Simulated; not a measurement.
# TiB: how much relativity matters

Aim: hold the cell of TiB and change the physics step by step: no relativity; spin-orbit coupling on.

Computed with an electronic-structure code (DFT, at the level named in each step, unless a step's input says otherwise).

## 1. Starting point

The structure is cubic, space group F-43m (No. 216). The conventional cell has a = 4.202 Å, b = 4.202 Å, c = 4.202 Å, α = 90.00°, β = 90.00°, γ = 90.00°. Ti (site symmetry -43m) is surrounded by 4 B at 1.82 Å. B (site symmetry -43m) is surrounded by 4 Ti at 1.82 Å.

Structure file:

```cif
data_structure
_symmetry_space_group_name_H-M 'P 1'
_symmetry_Int_Tables_number 1
_cell_length_a 2.9713
_cell_length_b 2.9713
_cell_length_c 2.9713
_cell_angle_alpha 60.000
_cell_angle_beta 60.000
_cell_angle_gamma 60.000
_cell_volume 18.55
loop_
_atom_site_label
_atom_site_type_symbol
_atom_site_fract_x
_atom_site_fract_y
_atom_site_fract_z
_atom_site_occupancy
Ti1 Ti 0.75000 0.75000 0.75000 1
B1 B 0.00000 0.00000 0.00000 1
```

The geometry is a database entry used as it stands. It may stem from high pressure or temperature, or be incomplete, so it serves as a test cell.

Atoms are numbered in the order of the input: Ti1, B2.

## 2. No relativity, LAPW

File input.yaml:

```yaml
crystal:
  lattice:
    - [0.0, 2.101, 2.101]
    - [2.101, 0.0, 2.101]
    - [2.101, 2.101, 0.0]
  atoms:
    - { symbol: Ti, position: [0.75, 0.75, 0.75] }
    - { symbol: B, position: [0.0, 0.0, 0.0] }
kpoints:
  mp_grid: { grid: [13, 13, 13] }
  band_path:
    path:
      - [0.0, 0.0, 0.0]
      - [-0.5, -0.5, 0.0]
      - [-0.375, -0.375, 0.25]
      - [-0.375, 0.0, 0.375]
      - [0.0, 0.0, 0.0]
      - [0.0, 0.0, 0.5]
      - [-0.5, -0.25, 0.25]
      - [-0.5, -0.5, 0.0]
    npoints: 5
scf:
  occupations: { method: fermi_dirac, width: 0.05 }
hamiltonian:
  xc: pbe
  pseudopotentials:
    kind: all_electron
    lapw: { basis_error: 0.00025 }
    relativity: none
output:
  forces: true
  stress: true
  eigenvalues: true
```

Log:

```text
LAPW: plane waves up to 11.154 Å⁻¹, error target 2.5e-4 eV per atom; B in spheres of 0.774 Å, 5 of its electrons in bands, Dirac shells []; Ti in spheres of 1.045 Å, 20 of its electrons in bands, Dirac shells []
Engine: dft
Pseudopotentials: kind: all_electron
Pseudopotential: Ti, LAPW, valence charge 20, Schrödinger's equation, point nucleus
Pseudopotential: B, LAPW, valence charge 5, Schrödinger's equation, point nucleus
Functional definition: PBE
  parameter kappa = 0.804
  parameter beta = 0.06672455060314922
  exchange = pbe_x(kappa = kappa, mu = beta*pi^2/3)
  correlation = pbe_c(beta = beta)
Crystal: 2 atoms, lattice volume = 18.548 Å³
Basis set: ecut = 474.0284833737546 eV, 411 PW (Γ), exchange–correlation at level 2
Bands: 17, of which v1, the nominal top of the filled ones, is band 13 counted from 1 (12 counted from 0)
Symmetry: 24 space group operations
Space group: F-43m (ITA 216), of the structure as read, at distance tolerance 2.6e-5 Å
k-points: 84 of 2197 (time reversal used)
Non-local potential: Ti, projectors of the file, none
Non-local potential: B, projectors of the file, none
Initial density: superposition of atomic densities (chi_scale 0.1, normalization cell, long waves kept (reshape's long-wave potential 0.00 eV rms))
Initial wavefunctions: plane waves of lowest kinetic energy (no species holds an atomic orbital)
Functional: x = pbe(κ = 0.804, μ = 0.2195149727645171), c = pbe(β = 0.06672455060314922)
iter 1 solved again at ethr=1.55e-2 eV; its pass at ethr=1.00e-1 eV (dr2=3.88e0 eV) is discarded
SCF iter   1: F=—  HF=-23784.248342 eV  |F-HF|=—  |Δ(HF+E_count)|=         —  Δρ=1.35e-1  dr2=3.88e0  ethr=1.55e-2  ⟨swp⟩=2.0  Hψ=9567  notcnv=0
preconditioner: auto → none  [metal: Δε(μ)=0.016 eV  Ē_g=21.034 eV  σ=0.050 eV  W_gap=0.08  n_scr=8 (ndim 8)  ℏωp=31.1 eV  f_vac=0.000  D(μ)=1.26/eV (n_scr^D=14)  sad-step TF]
SCF iter   2: F=—  HF=-23783.123718 eV  |F-HF|=—  |Δ(HF+E_count)|=    1.12e0  Δρ=5.20e-2  dr2=5.95e-1  ethr=1.55e-2  ⟨swp⟩=2.1  Hψ=4045  notcnv=0
iter 3 solved again at ethr=1.42e-4 eV; its pass at ethr=2.38e-3 eV (dr2=3.56e-2 eV) is discarded
SCF iter   3: F=—  HF=-23782.892030 eV  |F-HF|=—  |Δ(HF+E_count)|=   2.32e-1  Δρ=1.40e-2  dr2=3.55e-2  ethr=1.42e-4  ⟨swp⟩=2.0  Hψ=7571  notcnv=0
SCF iter   4: F=—  HF=-23782.889225 eV  |F-HF|=—  |Δ(HF+E_count)|=         —  Δρ=4.17e-3  dr2=1.56e-3  ethr=1.42e-4  ⟨swp⟩=2.2  Hψ=4383  notcnv=0
the basis was enlarged: its passes take 498.5 KiB over the memory plan, 1 of 1 planned eigensolver slots
SCF iter   5: F=—  HF=-23782.888540 eV  |F-HF|=—  |Δ(HF+E_count)|=   6.85e-4  Δρ=6.91e-4  dr2=2.44e-5  ethr=6.24e-6  ⟨swp⟩=2.8  Hψ=4095  notcnv=0
SCF iter   6: F=—  HF=-23782.888557 eV  |F-HF|=—  |Δ(HF+E_count)|=   1.70e-5  Δρ=1.07e-4  dr2=1.99e-6  ethr=9.77e-8  ⟨swp⟩=3.0  Hψ=4307  notcnv=0
SCF iter   7: F=-23782.888556 eV  HF=-23782.888556 eV  |F-HF|=1.23e-8  |Δ(HF+E_count)|=   3.74e-7  Δρ=1.12e-5  dr2=2.04e-8  ethr=7.97e-9  ⟨swp⟩=2.2  Hψ=4025  notcnv=0
SCF 1 converged in 7 iterations: F = -23782.888556 eV  dr2 = 2.04e-8
NSCF: frozen V_eff on 36 k-points
SCF converged after 7 iterations
Free energy (F): -23782.888556 eV
Harris-Foulkes:  -23782.888556 eV  (|F-HF|=1.23e-8)
Internal energy: -23782.880780 eV  (E = F + TS)
E sigma→0 (E₀):  -23782.884668 eV
Entropy (-TS):   -0.007776 eV (-3.888 meV/atom)
Fermi energy:    15.784817 eV
--- Per-component energies (eV) ---
  E_band       = -3912.937933
  E_kinetic    = 23797.979622
  E_xc         = -1259.881737
  E_electrostatic = -46320.978666  (all electrons and nuclei)
  E_smearing   = -0.007776  (= −TS)
  E_closure    = 0.000000  (closes the sum)
  E_atoms      = -23773.962098  (free atoms, spherical and without spin; not in F)
  Σ components = -23782.888556   (vs F -23782.888556, Δ=0.00e0)
  Basis errors (estimates in eV, not in F): energy 1.3e-4 per atom: plane waves 1.2e-4 (7.3e-5 summed), levels above the bands 2.1e-70, relativity 0.0e0, radial functions 1.2e-5, core shells 5.1e-13; eigenvalues (radial functions only) 5.2e-7; not estimated: angular momenta, meshes, grids; target (lapw.basis_error) 2.5e-4; muffin-tin radii B 0.774 Å, Ti 1.045 Å
--- Forces (eV/Å), atoms counted from 1 ---
  atom   1  Ti     0.00000000     0.00000000     0.00000000
  atom   2  B     -0.00000000     0.00000000     0.00000000
  max |Σ_I F_I| component: 6.66e-16 eV/Å
--- Stress (GPa, compression-positive) ---
      119.642067      -0.000000       0.000000
       -0.000000     119.642067      -0.000000
        0.000000      -0.000000     119.642067
  P = ⅓ Tr σ = 119.6421 GPa (1196.421 kbar)
--- Band table (eV; the first three rows and the last of 84) ---
  k-point 0: bands = ["-506.3403", "-418.8574", "-418.8574", "-418.8574", "-155.2190", "-38.0402", "-14.9120", "-14.9120", "-14.9120", "7.0305", "13.8516", "13.8516", "13.8516", "19.0660", "19.0660", "28.1038", "28.5421"]
  k-point 1: bands = ["-506.3403", "-418.8574", "-418.8574", "-418.8574", "-155.2190", "-38.0329", "-14.9599", "-14.9189", "-14.9189", "7.1945", "13.7840", "13.9261", "13.9261", "18.9966", "18.9966", "28.0384", "28.4994"]
  k-point 2: bands = ["-506.3403", "-418.8574", "-418.8574", "-418.8574", "-155.2190", "-38.0128", "-15.0913", "-14.9379", "-14.9379", "7.6625", "13.6112", "14.1190", "14.1190", "18.8627", "18.8627", "27.1370", "28.5665"]
  k-point 83: bands = ["-506.3403", "-418.8574", "-418.8574", "-418.8574", "-155.2190", "-37.8716", "-15.4744", "-15.3966", "-15.2242", "11.6469", "12.4296", "15.3338", "16.4578", "17.8612", "19.7099", "21.7609", "23.2754"]
```

Run time: 15 s. Hardware: 1 thread, shared host.

This run gives: pressure 119.64 GPa; no gap.

## 3. Spin-orbit coupling on, LAPW

Edit input.yaml of step 2 so:

```diff
@@ -25,6 +25,3 @@
   xc: pbe
-  pseudopotentials:
-    kind: all_electron
-    lapw: { basis_error: 0.00025 }
-    relativity: none
+  pseudopotentials: { kind: all_electron, lapw: { basis_error: 0.00025 } }
 output:
@@ -33 +30,4 @@
   eigenvalues: true
+magnetization:
+  noncollinear: true
+  spin_orbit: true
```

Log:

```text
LAPW: plane waves up to 11.243 Å⁻¹, error target 2.5e-4 eV per atom; Dirac's equation on spinors; B in spheres of 0.773 Å, 5 of its electrons in bands; Ti in spheres of 1.046 Å, 20 of its electrons in bands
[... 2 set-up lines as earlier in the session ...]
Pseudopotential: Ti, LAPW, valence charge 20, Dirac's equation, gaussian nucleus
Pseudopotential: B, LAPW, valence charge 5, Dirac's equation, gaussian nucleus
[... 5 set-up lines as earlier in the session ...]
non-collinear run that drives no moment, with spin-orbit: no starting moment large enough to seed its density (crystal.atoms[].spin), no starting occupations that ask for one, no magnetisation constraint and no magnetic field, so the semilocal B_xc is pinned to zero
Crystal: 2 atoms, lattice volume = 18.548 Å³
Basis set: ecut = 481.58122339022407 eV, 459 PW (Γ), exchange–correlation at level 2
Bands: 34, of which v1, the nominal top of the filled ones, is band 25 counted from 1 (24 counted from 0)
Symmetry: 24 space group operations + 24 with time reversal
Magnetic group: BNS 216.75 (UNI 1577), of the structure as read, at distance tolerance 2.6e-5 Å
k-points: 84 of 2197 (time reversal used)
[... 5 set-up lines as earlier in the session ...]
iter 1 solved again at ethr=1.59e-2 eV; its pass at ethr=1.00e-1 eV (dr2=3.98e0 eV) is discarded
SCF iter   1: F=—  HF=-23906.650779 eV  |F-HF|=—  |Δ(HF+E_count)|=         —  Δρ=1.37e-1  dr2=3.98e0  dr2_m=0.00e0 (ungated)  ethr=1.59e-2  |M|=0.00e0 ∫|m|=0.00e0 μB  β_m=0.30  ⟨swp⟩=2.0  Hψ=18963  notcnv=0
preconditioner: auto → none  [metal: Δε(μ)=0.030 eV  Ē_g=21.157 eV  σ=0.050 eV  W_gap=0.15  n_scr=8 (ndim 8)  ℏωp=31.1 eV  f_vac=0.000  D(μ)=1.16/eV (n_scr^D=14)  sad-step TF]
SCF iter   2: F=—  HF=-23905.739917 eV  |F-HF|=—  |Δ(HF+E_count)|=   9.11e-1  Δρ=8.32e-2  dr2=1.53e0  dr2_m=0.00e0 (ungated)  ethr=1.59e-2  |M|=0.00e0 ∫|m|=0.00e0 μB  β_m=0.43  ⟨swp⟩=2.0  Hψ=7980  notcnv=0
iter 3 solved again at ethr=2.72e-4 eV; its pass at ethr=6.10e-3 eV (dr2=6.79e-2 eV) is discarded
SCF iter   3: F=—  HF=-23905.266357 eV  |F-HF|=—  |Δ(HF+E_count)|=   4.74e-1  Δρ=1.85e-2  dr2=6.76e-2  dr2_m=0.00e0 (ungated)  ethr=2.72e-4  |M|=0.00e0 ∫|m|=0.00e0 μB  β_m=0.53  ⟨swp⟩=2.0  Hψ=14399  notcnv=0  defer=1
SCF iter   4: F=—  HF=-23905.252884 eV  |F-HF|=—  |Δ(HF+E_count)|=         —  Δρ=3.63e-3  dr2=8.50e-4  dr2_m=0.00e0 (ungated)  ethr=2.70e-4  |M|=0.00e0 ∫|m|=0.00e0 μB  β_m=0.66  ⟨swp⟩=2.9  Hψ=8979  notcnv=0
the basis was enlarged: its passes take 10.1 MiB over the memory plan, 1 of 1 planned eigensolver slots
SCF iter   5: F=—  HF=-23905.252983 eV  |F-HF|=—  |Δ(HF+E_count)|=   9.95e-5  Δρ=4.23e-4  dr2=1.04e-5  dr2_m=0.00e0 (ungated)  ethr=3.40e-6  |M|=0.00e0 ∫|m|=0.00e0 μB  β_m=0.77  ⟨swp⟩=3.0  Hψ=8470  notcnv=0
SCF iter   6: F=—  HF=-23905.252992 eV  |F-HF|=—  |Δ(HF+E_count)|=   8.75e-6  Δρ=1.25e-4  dr2=2.82e-6  dr2_m=0.00e0 (ungated)  ethr=4.17e-8  |M|=0.00e0 ∫|m|=0.00e0 μB  β_m=0.77  ⟨swp⟩=2.5  Hψ=7998  notcnv=0
SCF iter   7: F=-23905.252991 eV  HF=-23905.252991 eV  |F-HF|=6.50e-9  |Δ(HF+E_count)|=   1.40e-6  Δρ=5.78e-6  dr2=3.52e-9  dr2_m=0.00e0 (ungated)  ethr=1.13e-8  |M|=0.00e0 ∫|m|=0.00e0 μB  ⟨swp⟩=2.4  Hψ=7980  notcnv=0
SCF 1 converged in 7 iterations: F = -23905.252991 eV  dr2 = 3.52e-9
NSCF: frozen V_eff on 36 k-points
SCF converged after 7 iterations
Magnetization: |M| = 0.0000 μB,  M = (+0.0000, +0.0000, +0.0000) μB
Absolute magnetization: 0.0000 μB (∫|m|)
  site 0: m = (+0.0000, +0.0000, +0.0000) μB, |m| = 0.0000 μB  (R = 1.05 Å)
  site 1: m = (+0.0000, +0.0000, +0.0000) μB, |m| = 0.0000 μB  (R = 0.77 Å)
Free energy (F): -23905.252991 eV
Harris-Foulkes:  -23905.252991 eV  (|F-HF|=6.50e-9)
Internal energy: -23905.245473 eV  (E = F + TS)
E sigma→0 (E₀):  -23905.249232 eV
Entropy (-TS):   -0.007518 eV (-3.759 meV/atom)
Fermi energy:    15.785100 eV
--- Per-component energies (eV) ---
  E_band       = -3933.274318
  E_kinetic    = 24168.301041
  E_xc         = -1267.304054
  E_electrostatic = -46806.242460  (all electrons and nuclei)
  E_smearing   = -0.007518  (= −TS)
  E_closure    = 0.000000  (closes the sum)
  E_atoms      = -23896.342099  (free atoms, spherical and without spin; not in F)
  Σ components = -23905.252991   (vs F -23905.252991, Δ=0.00e0)
  Basis errors (estimates in eV, not in F): energy 1.2e-4 per atom: plane waves 1.0e-4 (6.4e-5 summed), levels above the bands 4.7e-70, relativity 2.3e-8, radial functions 1.1e-5, core shells 5.8e-13; eigenvalues (radial functions only) 5.3e-7; not estimated: angular momenta, meshes, grids; target (lapw.basis_error) 2.5e-4; muffin-tin radii B 0.773 Å, Ti 1.046 Å
--- Forces (eV/Å), atoms counted from 1 ---
  atom   1  Ti     0.00000000    -0.00000000     0.00000000
  atom   2  B     -0.00000000     0.00000000    -0.00000000
  max |Σ_I F_I| component: 5.92e-16 eV/Å
--- Stress (GPa, compression-positive) ---
      119.919970      -0.000000       0.000000
       -0.000000     119.919970      -0.000000
        0.000000      -0.000000     119.919970
  P = ⅓ Tr σ = 119.9200 GPa (1199.200 kbar)
--- Band table (eV; the first three rows and the last of 84) ---
  k-point 0: bands = ["-512.3891", "-512.3891", "-423.5565", "-423.5565", "-417.7849", "-417.7849", "-417.7849", "-417.7849", "-155.2241", "-155.2241", "-38.9599", "-38.9599", "-15.5361", "-15.5361", "-14.8891", "-14.8891", "-14.8891", "-14.8891", "6.8869", "6.8869", "13.8734", "13.8734", "13.8734", "13.8734", "13.8807", "13.8807", "19.1222", "19.1222", "19.1222", "19.1222", "28.0850", "28.0850", "28.5800", "28.5800"]
  k-point 1: bands = ["-512.3891", "-512.3891", "-423.5565", "-423.5565", "-417.7849", "-417.7849", "-417.7849", "-417.7849", "-155.2241", "-155.2241", "-38.9532", "-38.9532", "-15.5560", "-15.5560", "-14.9229", "-14.9229", "-14.8960", "-14.8960", "7.0524", "7.0524", "13.8061", "13.8061", "13.9467", "13.9489", "13.9529", "13.9529", "19.0492", "19.0513", "19.0513", "19.0556", "28.0464", "28.0464", "28.5134", "28.5134"]
  k-point 2: bands = ["-512.3891", "-512.3891", "-423.5565", "-423.5565", "-417.7849", "-417.7849", "-417.7849", "-417.7849", "-155.2241", "-155.2241", "-38.9345", "-38.9345", "-15.6168", "-15.6168", "-15.0096", "-15.0096", "-14.9150", "-14.9150", "7.5255", "7.5255", "13.6275", "13.6275", "14.1379", "14.1423", "14.1457", "14.1457", "18.9121", "18.9137", "18.9137", "18.9240", "27.1575", "27.1575", "28.6035", "28.6215"]
  k-point 83: bands = ["-512.3891", "-512.3891", "-423.5565", "-423.5565", "-417.7849", "-417.7849", "-417.7849", "-417.7849", "-155.2241", "-155.2241", "-38.8037", "-38.8037", "-15.9948", "-15.9611", "-15.4372", "-15.3912", "-15.2632", "-15.2526", "11.6032", "11.6502", "12.4194", "12.4296", "15.2970", "15.3023", "16.4404", "16.4498", "17.8146", "17.8722", "19.7534", "19.7689", "21.7613", "21.7678", "23.2931", "23.3159"]
```

Wall time 76 s (1 thread, shared host).

Result: pressure 119.92 GPa; no gap.

At the corners of the path (eV, zero at the Fermi level):

```csv
point,band 21,band 22,band 23,band 24,band 25,band 26,band 27
Γ,-1.91,-1.91,-1.91,-1.91,-1.90,-1.90,3.34
X,-4.28,-4.28,1.10,1.10,1.91,1.91,1.93
U,-3.70,-3.70,0.05,0.08,0.79,0.80,1.95
K,-3.70,-3.70,0.05,0.08,0.79,0.80,1.95
Γ,-1.91,-1.91,-1.91,-1.91,-1.90,-1.90,3.34
L,-2.45,-2.45,-1.21,-1.21,-1.20,-1.20,4.23
W,-3.38,-3.38,-0.10,-0.10,0.17,0.18,2.25
X,-4.28,-4.28,1.10,1.10,1.91,1.91,1.93
```

(Continued in part 2 of 2.)
